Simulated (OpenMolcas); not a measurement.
# Ho³⁺ among point charges: CASSCF levels and susceptibility, part 2 of 2

Aim: the splitting of the states of Ho³⁺ in the field of 2 point charges, its lowest levels with spin-orbit coupling and its magnetic susceptibility.

OpenMolcas 26.06; ANO-RCC-VDZP, DKH2, active space 10 electrons in 7 orbitals (4f), orbitals: highest spin of each parity. Surroundings: 2 point charges of -1.5 e arranged as a linear pair (D∞h), 2.54 Å from the ion.

**6. RASSI: spin-orbit coupling between the states**

File a.inp:

```
&RASSI
NrOfJobIphs=3 30 102 31
1 2 3 4 5 6 7 8 9 10 11 12 13 14 15 16 17 18 19 20 21 22 23 24 25 26 27
28 29 30
1 2 3 4 5 6 7 8 9 10 11 12 13 14 15 16 17 18 19 20 21 22 23 24 25 26 27
28 29 30 31 32 33 34 35 36 37 38 39 40 41 42 43 44 45 46 47 48 49 50 51
52 53 54 55 56 57 58 59 60 61 62 63 64 65 66 67 68 69 70 71 72 73 74 75
76 77 78 79 80 81 82 83 84 85 86 87 88 89 90 91 92 93 94 95 96 97 98 99
100 101 102
1 2 3 4 5 6 7 8 9 10 11 12 13 14 15 16 17 18 19 20 21 22 23 24 25 26 27
28 29 30 31
IphNames
JOB001
JOB002
JOB003
EJob
SpinOrbit
DIPRint=1.0
SOCoupling=1000.0
Subsets=2
Property=9
'ANGMOM' 1 'ANGMOM' 2 'ANGMOM' 3 'MLTPL  1' 1 'MLTPL  1' 2 'MLTPL  1' 3
'AMFI' 1 'AMFI' 2 'AMFI' 3
SOProperty=3
'ANGMOM' 1 'ANGMOM' 2 'ANGMOM' 3
```

Output:

```text
SPIN-FREE ENERGIES:
  (Shifted by EMIN (a.u.) =     -12605.4433322921)

 SF State       Relative EMIN(au)   Rel lowest level(eV)    D:o, cm**(-1)      L_eff

     1             0.0000000000        0.0000000000              0.0000         6.0
     2             0.0000000000        0.0000000000              0.0000         6.0
     3             0.0015738927        0.0428278016            345.4295         6.0
     4             0.0015738927        0.0428278016            345.4295         6.0
     5             0.0023289925        0.0633751146            511.1548         6.0
     6             0.0023289925        0.0633751146            511.1548         6.0
     7             0.0028180642        0.0766834339            618.4936         6.0
     8             0.0028180642        0.0766834339            618.4936         6.0
     9             0.0032056630        0.0872305330            703.5617         6.0
    10             0.0032056630        0.0872305330            703.5617         6.0
    11             0.0034810002        0.0947228420            763.9912         6.0
    12             0.0034810002        0.0947228420            763.9912         6.0
    13             0.0035829535        0.0974971327            786.3674         6.0
    14             0.0807237660        2.1966055755          17716.8188         3.0
    15             0.0814005459        2.2150216957          17865.3548         3.0
    16             0.0814005459        2.2150216957          17865.3548         3.0
    17             0.0829724308        2.2577948611          18210.3437         3.0
    18             0.0829724308        2.2577948611          18210.3437         3.0
    19             0.0831304054        2.2620935704          18245.0151         0.0
    20             0.0856661784        2.3310954675          18801.5529         3.0
    21             0.0856661784        2.3310954675          18801.5529         3.0
    31             0.0984727242        2.6795793329          21612.2648         7.0
    32             0.0984851266        2.6799168187          21614.9868         7.0
    33             0.0984851266        2.6799168187          21614.9868         7.0
    34             0.0985234245        2.6809589578          21623.3923         7.0
    35             0.0985234245        2.6809589578          21623.3923         7.0
    36             0.0985917246        2.6828174978          21638.3824         7.0
    37             0.0985917246        2.6828174978          21638.3824         7.0
    38             0.0986971619        2.6856865939          21661.5232         7.0
    39             0.0986971619        2.6856865939          21661.5232         7.0
    40             0.0988465548        2.6897517812          21694.3112         7.0
    41             0.0988465548        2.6897517812          21694.3112         7.0
    42             0.0990457123        2.6951711325          21738.0212         7.0
    43             0.0990457123        2.6951711325          21738.0212         7.0
    44             0.0992585732        2.7009633737          21784.7388         7.0
    45             0.0992585732        2.7009633737          21784.7388         7.0
    46             0.1230881834        3.3494001019          27014.7337         5.0
    47             0.1230881834        3.3494001019          27014.7337         5.0
    48             0.1244071348        3.3852905979          27304.2101         5.0
    49             0.1244071348        3.3852905979          27304.2101         5.0
Eigenvalues of complex Hamiltonian:
   -----------------------------------
  (Shifted by EMIN (a.u.) =     -12605.4433322921)

 SO State       Relative EMIN(au)   Rel lowest level(eV)    D:o, cm**(-1)     J-value

     1            -0.0367127432        0.0000000000              0.0000         2.4
     2            -0.0367127432        0.0000000000              0.0000         2.4
     3            -0.0356504376        0.0289068078            233.1491         4.3
     4            -0.0356504376        0.0289068078            233.1491         4.3
     5            -0.0349779777        0.0472053740            380.7370         5.5
     6            -0.0349779777        0.0472053740            380.7370         5.5
     7            -0.0345205433        0.0596527985            481.1323         6.4
     8            -0.0345205433        0.0596527985            481.1323         6.4
     9            -0.0341770203        0.0690005351            556.5268         7.0
    10            -0.0341770203        0.0690005351            556.5268         7.0
    11            -0.0339047779        0.0764086295            616.2772         7.5
    12            -0.0339047779        0.0764086295            616.2772         7.5
    13            -0.0336971626        0.0820581282            661.8434         7.8
    14            -0.0336971626        0.0820581282            661.8434         7.8
    15            -0.0335642096        0.0856759634            691.0232         7.9
    16            -0.0335642096        0.0856759633            691.0232         7.9
    17            -0.0335181683        0.0869288107            701.1281         8.0
    18            -0.0127017931        0.6533712379           5269.7944         2.2
    19            -0.0127017931        0.6533712379           5269.7944         2.2
    20            -0.0118575926        0.6763431025           5455.0750         4.0
    21            -0.0118575926        0.6763431025           5455.0750         4.0
    22            -0.0112036184        0.6941386485           5598.6058         5.1
    23            -0.0112036184        0.6941386485           5598.6058         5.1
    24            -0.0107240257        0.7071890312           5703.8642         5.8
    25            -0.0107240257        0.7071890312           5703.8642         5.8
    26            -0.0103806815        0.7165319013           5779.2195         6.4
    27            -0.0103806815        0.7165319012           5779.2195         6.4
    28            -0.0101474641        0.7228780695           5830.4048         6.7
    29            -0.0101474641        0.7228780695           5830.4048         6.7
    30            -0.0100113419        0.7265821446           5860.2802         6.9
    31            -0.0100113419        0.7265821448           5860.2802         6.9
    32            -0.0099665347        0.7278014089           5870.1142         7.0
    33             0.0046108451        1.1244721235           9069.4793         2.0
    34             0.0046108451        1.1244721235           9069.4793         2.0
    35             0.0054055470        1.1460970615           9243.8962         3.6
    36             0.0054055470        1.1460970616           9243.8962         3.6
    37             0.0061112927        1.1653013828           9398.7895         4.6
    38             0.0061112927        1.1653013828           9398.7895         4.6
    39             0.0066137998        1.1789752977           9509.0771         5.3
    40             0.0066137998        1.1789752976           9509.0771         5.3
    41             0.0069295230        1.1875665635           9578.3703         5.7
Weights of the five most important spin-orbit-free states for each spin-orbit state.

 SO State  Total energy (au)           Spin-free states, spin, and weights
 -------------------------------------------------------------------------------------------------------
    1        -0.036713       1 2.0  0.4726    2 2.0  0.4726   44 1.0  0.0267   45 1.0  0.0267  149 0.0  0.0007
    2        -0.036713       1 2.0  0.4726    2 2.0  0.4726   45 1.0  0.0267   44 1.0  0.0267  148 0.0  0.0007
    3        -0.035650       3 2.0  0.3409    4 2.0  0.3409    1 2.0  0.1311    2 2.0  0.1311   42 1.0  0.0236
    4        -0.035650       3 2.0  0.3409    4 2.0  0.3409    1 2.0  0.1311    2 2.0  0.1311   43 1.0  0.0236
    5        -0.034978       5 2.0  0.2488    6 2.0  0.2488    4 2.0  0.1950    3 2.0  0.1950    2 2.0  0.0297
    6        -0.034978       5 2.0  0.2488    6 2.0  0.2488    3 2.0  0.1950    4 2.0  0.1950    1 2.0  0.0297
    7        -0.034521       6 2.0  0.2237    5 2.0  0.2237    7 2.0  0.1779    8 2.0  0.1779    3 2.0  0.1022
    8        -0.034521       5 2.0  0.2237    6 2.0  0.2237    8 2.0  0.1779    7 2.0  0.1779    4 2.0  0.1022
    9        -0.034177       8 2.0  0.2265    7 2.0  0.2265    6 2.0  0.1603   10 2.0  0.1233    9 2.0  0.1233
   10        -0.034177       7 2.0  0.2265    8 2.0  0.2265    5 2.0  0.1603   10 2.0  0.1233    9 2.0  0.1233
   11        -0.033905       8 2.0  0.2252   10 2.0  0.2106    9 2.0  0.2106   11 2.0  0.0825   12 2.0  0.0825
   12        -0.033905       7 2.0  0.2252    9 2.0  0.2106   10 2.0  0.2106   11 2.0  0.0825   12 2.0  0.0825
```

These steps: 69 s of run time, 1 thread of Arm Neoverse V1, shared host.

Spin-free states, with their symmetry labels:

```csv
state,degeneracy,E (cm-1),free-ion L (%)
5I,2,0,I (100)
5H,2,345,I (100)
5Gamma,2,511,I (100)
5Phi,2,618,I (100)
5Delta,2,704,I (100)
5Pi,2,764,I (100)
5Sigma,1,786,I (100)
5Sigma,1,17717,F (100)
5Pi,2,17865,F (100)
5Delta,2,18210,F (99)
5Sigma,1,18245,S (100)
5Phi,2,18802,F (98)
3Sigma,1,21612,K (100)
3Pi,2,21615,K (100)
3Delta,2,21623,K (100)
3Phi,2,21638,K (100)
3Gamma,2,21662,K (100)
3H,2,21694,K (100)
3I,2,21738,K (100)
3K,2,21785,K (100)
3H,2,27015,H (100)
3Gamma,2,27304,H (95)
3Phi,2,27553,H (96)
3Delta,2,27740,H (98)
```

With spin-orbit coupling:

```
E (cm-1)  Degeneracy  2S+1     J  abs mJ (%)                g
     0.0           2     5  8.00     8 (100)  0.00 0.00 19.90
   233.1           2     5  8.00     7 (100)  0.00 0.00 17.35
   380.7           2     5  8.00     6 (100)  0.00 0.00 14.86
   481.1           2     5  8.00     5 (100)  0.00 0.00 12.38
   556.5           2     5  8.00     4 (100)   0.00 0.00 9.89
   616.3           2     5  8.00     3 (100)   0.00 0.00 7.41
   661.8           2     5  8.00     2 (100)   0.00 0.00 4.94
   691.0           2     5  8.00     1 (100)   0.00 0.00 2.47
   701.1           1     5  8.00     0 (100)                 
    5270           2     5  7.00     7 (100)  0.00 0.00 16.51
    5455           2     5  7.00     6 (100)  0.00 0.00 14.04
    5599           2     5  7.00     5 (100)  0.00 0.00 11.67
    5704           2     5  7.00     4 (100)   0.00 0.00 9.32
    5779           2     5  7.00     3 (100)   0.00 0.00 6.98
    5830           2     5  7.00     2 (100)   0.00 0.00 4.65
    5860           2     5  7.00     1 (100)   0.00 0.00 2.32
    5870           1     5  7.00     0 (100)                 
    9069           2     5  6.00     6 (100)  0.00 0.00 12.99
    9244           2     5  6.00     5 (100)  0.00 0.00 10.64
    9399           2     5  6.00     4 (100)   0.00 0.00 8.47
    9509           2     5  6.00     3 (100)   0.00 0.00 6.34
    9578           2     5  6.00     2 (100)   0.00 0.00 4.22
    9616           2     5  6.00     1 (100)   0.00 0.00 2.10
    9627           1     5  6.00     0 (100)
```

The table of states holds 24 of 90 computed; the rest, higher up, is left out. Principal g values are given for doublets only; a zero marks a field direction without first-order Zeeman splitting.

Powder χT (cm³ K/mol): 12.39 at 2 K, 12.42 at 5 K, 12.47 at 10 K, 12.56 at 20 K, 12.85 at 50 K, 13.23 at 100 K, 13.47 at 150 K, 13.63 at 200 K, 13.73 at 250 K, 13.79 at 300 K.

Stevens parameters of the J = 8 multiplet, 701 cm⁻¹ wide (cm⁻¹): B20 = -3.471e+00, B40 = -1.859e-03, B60 = -7.088e-06.

**7. What came out**

What follows sums up all 2 parts.

| quantity | value |
| --- | --- |
| method | CASSCF |
| spin-free ground state | 5I, 2-fold in its orbital part |
| first state of the same spin within the active space | 5H at 345 cm⁻¹ |
| lowest level | 2-fold, g = 0.00, 0.00, 19.90 |
| next level | 233.1 cm⁻¹ |
| χT at 300 K | 13.79 cm³ K/mol |
| effective moment at 300 K | 10.50 μB |

In words: The spin-free ground state (5I) comes to 100 % from free-ion I terms and keeps the highest spin of the shell. The triplets, singlets rest on orbitals optimised for another spin in at least one step, which raises them against the optimised states. Not all states of the active space went into the spin-orbit step. High states of lower spin are left out of the spin-orbit mixing, and CASSCF puts spin-flip levels too high. Point charges carry no covalency, so the field is a model and not that of real ligands.
